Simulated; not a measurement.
# TiOs: an energy map of one atom

Aim: for TiOs, map the energy of atom 2 (Os) over a plane.

Method: DFT PBEsol, scalar-relativistic, plane waves, PAW.

### 1 Starting point

It takes space group Pm-3m (No. 221, cubic). Conventional cell: a = 3.080 Å, b = 3.080 Å, c = 3.080 Å, α = 90.00°, β = 90.00°, γ = 90.00°. Ti (site symmetry m-3m) is surrounded by 8 Os at 2.67 Å. Around Os (site symmetry m-3m) lie 8 Ti at 2.67 Å.

As a file:

```
Ti Os
1.0
     3.08000    0.00000    0.00000
     0.00000    3.08000    0.00000
     0.00000    0.00000    3.08000
Ti Os
1 1
Direct
  0.50000 0.50000 0.50000
  0.00000 0.00000 0.00000
```

The cell is taken as given, not relaxed at this level.

### 2 Zero of energy

The reference gives a free energy of -13726.3611 eV, pressure -4.57 GPa, largest force 0.000 eV/Å and gap on the mesh none (metal). It was computed beforehand with the settings of the runs below.

### 3 The scan: an energy map of one atom

Atom 2 (Os) is moved by p along (1.000, 0.000, 0.000) and q along (0.000, 1.000, 0.000) (Å), all else fixed; its images in the other cells move with it. Points alike by symmetry are run once.

### 4 Point p = -0.300, q = -0.300

Contents of input.yaml:

```yaml
crystal:
  lattice:
    - [3.08, 0.0, 0.0]
    - [0.0, 3.08, 0.0]
    - [0.0, 0.0, 3.08]
  atoms:
    - { symbol: Ti, position: [0.5, 0.5, 0.5] }
    - { symbol: Os, position: [-0.0974025974, -0.0974025974, 0.0] }
basis:
  ecutwfc: 420
kpoints:
  mp_grid: { grid: [16, 16, 16] }
hamiltonian:
  xc: pbesol
scf:
  occupations: { method: gaussian, width: 0.15 }
output:
  forces: true
  stress: true
  eigenvalues: true
```

On the command line:

```
$ dft run input.yaml --threads 1 --pin off --max-ram 2560MiB --backend cpu --events-out ev --progress --plain --runs-dir out
```

Standard output (excerpt; [...] marks lines left out):

```text
Warning: RAYON_NUM_THREADS=1 ignored (pool sized by the plan → 1); use --threads N
[...]
Pseudopotentials: kind: paw
Pseudopotential: Ti, paw, valence charge 12, recommended cutoff 420 eV (normal), Ti.paw
Pseudopotential: Os, paw, valence charge 16, recommended cutoff 420 eV (normal), Os.paw
Functional definition: PBEsol
[...]
Crystal: 2 atoms, lattice volume = 29.218 Å³
Basis set: ecut = 420 eV, 587 PW (Γ), exchange–correlation on 48×48×48 points (8 copies of the dense FFT grid, shifted against one another)
Bands: 18, of which v1, the nominal top of the filled ones, is band 14 counted from 1 (13 counted from 0)
Symmetry: 4 space group operations
Space group: Amm2 (ITA 38), of the structure as read, at distance tolerance 3.1e-5 Å
k-points: 657 of 4096 (time reversal used)
[...]
SCF iter   1: F=—  HF=-13725.650037 eV  |F-HF|=—  |Δ(HF+E_count)|=         —  Δρ=7.76e-3  dr2=1.37e-2  ethr=1.77e-3  ⟨swp⟩=4.3  Hψ=46100  notcnv=0
[...]
SCF iter   7: F=-13725.646650 eV  HF=-13725.646650 eV  |F-HF|=9.97e-10  |Δ(HF+E_count)|=   3.24e-8  Δρ=2.36e-6  dr2=1.66e-9  ethr=3.57e-10  ⟨swp⟩=5.0  Hψ=44328  notcnv=0
[...]
SCF converged after 7 iterations
Free energy (F): -13725.646650 eV
[...]
E sigma→0 (E₀):  -13725.644751 eV
Entropy (-TS):   -0.003798 eV (-1.899 meV/atom)
Fermi energy:    20.439848 eV
[...]
--- Forces (eV/Å), atoms counted from 1 ---
  atom   1  Ti    -2.68342690    -2.68342690     0.00000000
  atom   2  Os     2.68344960     2.68344960     0.00000000
[...]
--- Stress (GPa, compression-positive) ---
        9.316430       7.714997       0.000000
        7.714997       9.316430       0.000000
        0.000000       0.000000      14.578797
  P = ⅓ Tr σ = 11.0706 GPa (110.706 kbar)
--- Band table (eV; the first three rows and the last of 657) ---
  k-point 0: bands = ["-65.7096", "-36.3590", "-25.1525", "-25.1504", "-25.0509", "-12.6545", "-12.6463", "-12.6190", "11.7576", "14.6408", "15.0904", "18.2053", "19.1526", "19.2561", "21.1147", "22.2396", "23.0747", "23.2973"]
[...]
```

Wall time 26 s (1 thread of Arm Neoverse V2, shared host); peak memory 0.62 GiB.

### 5 At p = -0.300, q = 0.000

input.yaml, as its differences from that of step 4:

```diff
@@ -7,3 +7,3 @@
     - { symbol: Ti, position: [0.5, 0.5, 0.5] }
-    - { symbol: Os, position: [-0.0974025974, -0.0974025974, 0.0] }
+    - { symbol: Os, position: [-0.0974025974, 0.0, 0.0] }
 basis:
```

On the command line:

```
$ dft run input.yaml --threads 1 --pin off --max-ram 2560MiB --backend cpu --events-out ev --progress --plain --runs-dir out
```

Standard output (excerpt; [...] marks lines left out):

```text
Warning: RAYON_NUM_THREADS=1 ignored (pool sized by the plan → 1); use --threads N
[...]
Pseudopotentials: kind: paw
Pseudopotential: Ti, paw, valence charge 12, recommended cutoff 420 eV (normal), Ti.paw
Pseudopotential: Os, paw, valence charge 16, recommended cutoff 420 eV (normal), Os.paw
Functional definition: PBEsol
[...]
Crystal: 2 atoms, lattice volume = 29.218 Å³
Basis set: ecut = 420 eV, 587 PW (Γ), exchange–correlation on 48×48×48 points (8 copies of the dense FFT grid, shifted against one another)
Bands: 18, of which v1, the nominal top of the filled ones, is band 14 counted from 1 (13 counted from 0)
Symmetry: 8 space group operations
Space group: P4mm (ITA 99), of the structure as read, at distance tolerance 3.1e-5 Å
k-points: 405 of 4096 (time reversal used)
[...]
SCF iter   1: F=—  HF=-13726.035683 eV  |F-HF|=—  |Δ(HF+E_count)|=         —  Δρ=8.13e-3  dr2=1.84e-2  ethr=1.77e-3  ⟨swp⟩=4.3  Hψ=27812  notcnv=0
[...]
SCF iter   6: F=-13726.032213 eV  HF=-13726.032213 eV  |F-HF|=2.50e-8  |Δ(HF+E_count)|=   1.07e-8  Δρ=9.41e-6  dr2=3.57e-8  ethr=3.57e-10  ⟨swp⟩=5.0  Hψ=29226  notcnv=0
[...]
SCF converged after 6 iterations
Free energy (F): -13726.032213 eV
[...]
E sigma→0 (E₀):  -13726.029870 eV
Entropy (-TS):   -0.004686 eV (-2.343 meV/atom)
Fermi energy:    20.359226 eV
[...]
--- Forces (eV/Å), atoms counted from 1 ---
  atom   1  Ti    -2.22961355    -0.00000000     0.00000000
  atom   2  Os     2.22973106     0.00000000     0.00000000
[...]
--- Stress (GPa, compression-positive) ---
       -0.030435       0.000000       0.000000
       -0.000000       4.221860       0.000000
        0.000000       0.000000       4.221860
  P = ⅓ Tr σ = 2.8044 GPa (28.044 kbar)
--- Band table (eV; the first three rows and the last of 405) ---
  k-point 0: bands = ["-65.7216", "-36.4583", "-25.1182", "-25.1182", "-25.0781", "-12.7532", "-12.7106", "-12.7106", "11.7032", "14.6622", "15.1112", "18.4816", "19.0828", "19.0828", "21.2938", "22.3390", "23.4903", "23.4903"]
[...]
```

It took 14 s on 1 thread of Arm Neoverse V2, shared host; peak memory 0.49 GiB.

### 6 p = -0.300, q = -0.150

input.yaml, as its differences from that of step 5:

```diff
@@ -7,3 +7,3 @@
     - { symbol: Ti, position: [0.5, 0.5, 0.5] }
-    - { symbol: Os, position: [-0.0974025974, 0.0, 0.0] }
+    - { symbol: Os, position: [-0.0974025974, -0.0487012987, 0.0] }
 basis:
```

On the command line:

```
$ dft run input.yaml --threads 1 --pin off --max-ram 2560MiB --backend cpu --events-out ev --progress --plain --runs-dir out
```

Standard output (excerpt; [...] marks lines left out):

```text
[...]
SCF converged after 6 iterations
Free energy (F): -13725.939968 eV
[...]
E sigma→0 (E₀):  -13725.937620 eV
Entropy (-TS):   -0.004696 eV (-2.348 meV/atom)
Fermi energy:    20.402846 eV
[...]
--- Forces (eV/Å), atoms counted from 1 ---
  atom   1  Ti    -2.32639284    -1.25290682     0.00000000
  atom   2  Os     2.32644262     1.25297418     0.00000000
[...]
--- Stress (GPa, compression-positive) ---
        2.213766       3.595768       0.000000
        3.595767       5.801995       0.000000
        0.000000       0.000000       6.752968
  P = ⅓ Tr σ = 4.9229 GPa (49.229 kbar)
--- Band table (eV; the first three rows and the last of 1170) ---
  k-point 0: bands = ["-65.7206", "-36.4315", "-25.1307", "-25.1295", "-25.0698", "-12.7248", "-12.6947", "-12.6859", "11.7171", "14.6765", "15.0826", "18.4120", "19.0986", "19.1236", "21.3001", "22.2462", "23.3711", "23.4419"]
[...]
```

Run time: 43 s. Hardware: 1 thread of Arm Neoverse V2, shared host; peak memory 0.87 GiB.

### 7 Point p = -0.150, q = 0.000

input.yaml, as its differences from that of step 6:

```diff
@@ -7,3 +7,3 @@
     - { symbol: Ti, position: [0.5, 0.5, 0.5] }
-    - { symbol: Os, position: [-0.0974025974, -0.0487012987, 0.0] }
+    - { symbol: Os, position: [-0.0487012987, 0.0, 0.0] }
 basis:
```

On the command line:

```
$ dft run input.yaml --threads 1 --pin off --max-ram 2560MiB --backend cpu --events-out ev --progress --plain --runs-dir out
```

Standard output (excerpt; [...] marks lines left out):

```text
[...]
SCF converged after 6 iterations
Free energy (F): -13726.280657 eV
[...]
E sigma→0 (E₀):  -13726.278265 eV
Entropy (-TS):   -0.004783 eV (-2.391 meV/atom)
Fermi energy:    20.220952 eV
[...]
--- Forces (eV/Å), atoms counted from 1 ---
  atom   1  Ti    -1.08949483    -0.00000000     0.00000000
  atom   2  Os     1.08959970     0.00000000     0.00000000
[...]
--- Stress (GPa, compression-positive) ---
       -3.203822      -0.000000       0.000000
       -0.000000      -2.384418       0.000000
        0.000000       0.000000      -2.384418
  P = ⅓ Tr σ = -2.6576 GPa (-26.576 kbar)
--- Band table (eV; the first three rows and the last of 405) ---
  k-point 0: bands = ["-65.7275", "-36.5054", "-25.0979", "-25.0979", "-25.0892", "-12.7694", "-12.7568", "-12.7568", "11.6633", "14.8373", "14.9495", "18.7679", "18.9190", "18.9190", "21.8367", "22.1208", "23.7895", "23.7895"]
[...]
```

Wall time 15 s (1 thread of Arm Neoverse V2, shared host); peak memory 0.49 GiB.

### 8 At p = -0.150, q = -0.150

input.yaml, as its differences from that of step 7:

```diff
@@ -7,3 +7,3 @@
     - { symbol: Ti, position: [0.5, 0.5, 0.5] }
-    - { symbol: Os, position: [-0.0487012987, 0.0, 0.0] }
+    - { symbol: Os, position: [-0.0487012987, -0.0487012987, 0.0] }
 basis:
```

On the command line:

```
$ dft run input.yaml --threads 1 --pin off --max-ram 2560MiB --backend cpu --events-out ev --progress --plain --runs-dir out
```

Standard output (excerpt; [...] marks lines left out):

```text
Warning: RAYON_NUM_THREADS=1 ignored (pool sized by the plan → 1); use --threads N
[...]
Pseudopotentials: kind: paw
Pseudopotential: Ti, paw, valence charge 12, recommended cutoff 420 eV (normal), Ti.paw
Pseudopotential: Os, paw, valence charge 16, recommended cutoff 420 eV (normal), Os.paw
Functional definition: PBEsol
[...]
Crystal: 2 atoms, lattice volume = 29.218 Å³
Basis set: ecut = 420 eV, 587 PW (Γ), exchange–correlation on 48×48×48 points (8 copies of the dense FFT grid, shifted against one another)
Bands: 18, of which v1, the nominal top of the filled ones, is band 14 counted from 1 (13 counted from 0)
Symmetry: 4 space group operations
Space group: Amm2 (ITA 38), of the structure as read, at distance tolerance 3.1e-5 Å
k-points: 657 of 4096 (time reversal used)
[...]
SCF iter   1: F=—  HF=-13726.199528 eV  |F-HF|=—  |Δ(HF+E_count)|=         —  Δρ=7.16e-3  dr2=1.51e-2  ethr=1.77e-3  ⟨swp⟩=4.3  Hψ=44796  notcnv=0
[...]
SCF iter   6: F=-13726.197186 eV  HF=-13726.197186 eV  |F-HF|=2.08e-8  |Δ(HF+E_count)|=   2.79e-8  Δρ=8.45e-6  dr2=2.84e-8  ethr=3.57e-10  ⟨swp⟩=5.0  Hψ=47308  notcnv=0
[...]
SCF converged after 6 iterations
Free energy (F): -13726.197186 eV
[...]
E sigma→0 (E₀):  -13726.194807 eV
Entropy (-TS):   -0.004758 eV (-2.379 meV/atom)
Fermi energy:    20.267293 eV
[...]
--- Forces (eV/Å), atoms counted from 1 ---
  atom   1  Ti    -1.12267694    -1.12267694     0.00000000
  atom   2  Os     1.12274747     1.12274747     0.00000000
[...]
--- Stress (GPa, compression-positive) ---
       -0.994050       1.747052       0.000000
        1.747052      -0.994050       0.000000
        0.000000       0.000000      -0.021199
  P = ⅓ Tr σ = -0.6698 GPa (-6.698 kbar)
--- Band table (eV; the first three rows and the last of 657) ---
  k-point 0: bands = ["-65.7268", "-36.4875", "-25.1096", "-25.1068", "-25.0826", "-12.7530", "-12.7492", "-12.7387", "11.6771", "14.8322", "14.9451", "18.6793", "18.9632", "18.9667", "21.7721", "22.0603", "23.6686", "23.6982"]
[...]
```

Run time: 23 s. Hardware: 1 thread of Arm Neoverse V2, shared host; peak memory 0.62 GiB.

### 9 Results of the scan

Energy above the undisturbed cell in eV/cell; points alike by symmetry are filled in, and a dash was not computed:

```
 p \ q  -0.300  -0.150  0.000  0.150  0.300
-0.300   0.714   0.421  0.329  0.421  0.714
-0.150   0.421   0.164  0.080  0.164  0.421
 0.000   0.329   0.080  0.000  0.080  0.329
 0.150   0.421   0.164  0.080  0.164  0.421
 0.300   0.714   0.421  0.329  0.421  0.714
```

Pressure in GPa:

| p \ q | -0.300 | -0.150 | 0.000 | 0.150 | 0.300 |
| --- | --- | --- | --- | --- | --- |
| -0.300 | 11.1 | 4.9 | 2.8 | 4.9 | 11.1 |
| -0.150 | 4.9 | -0.7 | -2.7 | -0.7 | 4.9 |
| 0.000 | 2.8 | -2.7 | -4.6 | -2.7 | 2.8 |
| 0.150 | 4.9 | -0.7 | -2.7 | -0.7 | 4.9 |
| 0.300 | 11.1 | 4.9 | 2.8 | 4.9 | 11.1 |

### 10 Results

| quantity | value |
| --- | --- |
| highest point | 0.714 eV/cell at (p, q) = (-0.300, -0.300) |
| lowest point away from the origin | 0.080 eV/cell at (-0.150, 0.000) |

In words: No computed point lies below the origin. Spin-orbit coupling is left out for Os.
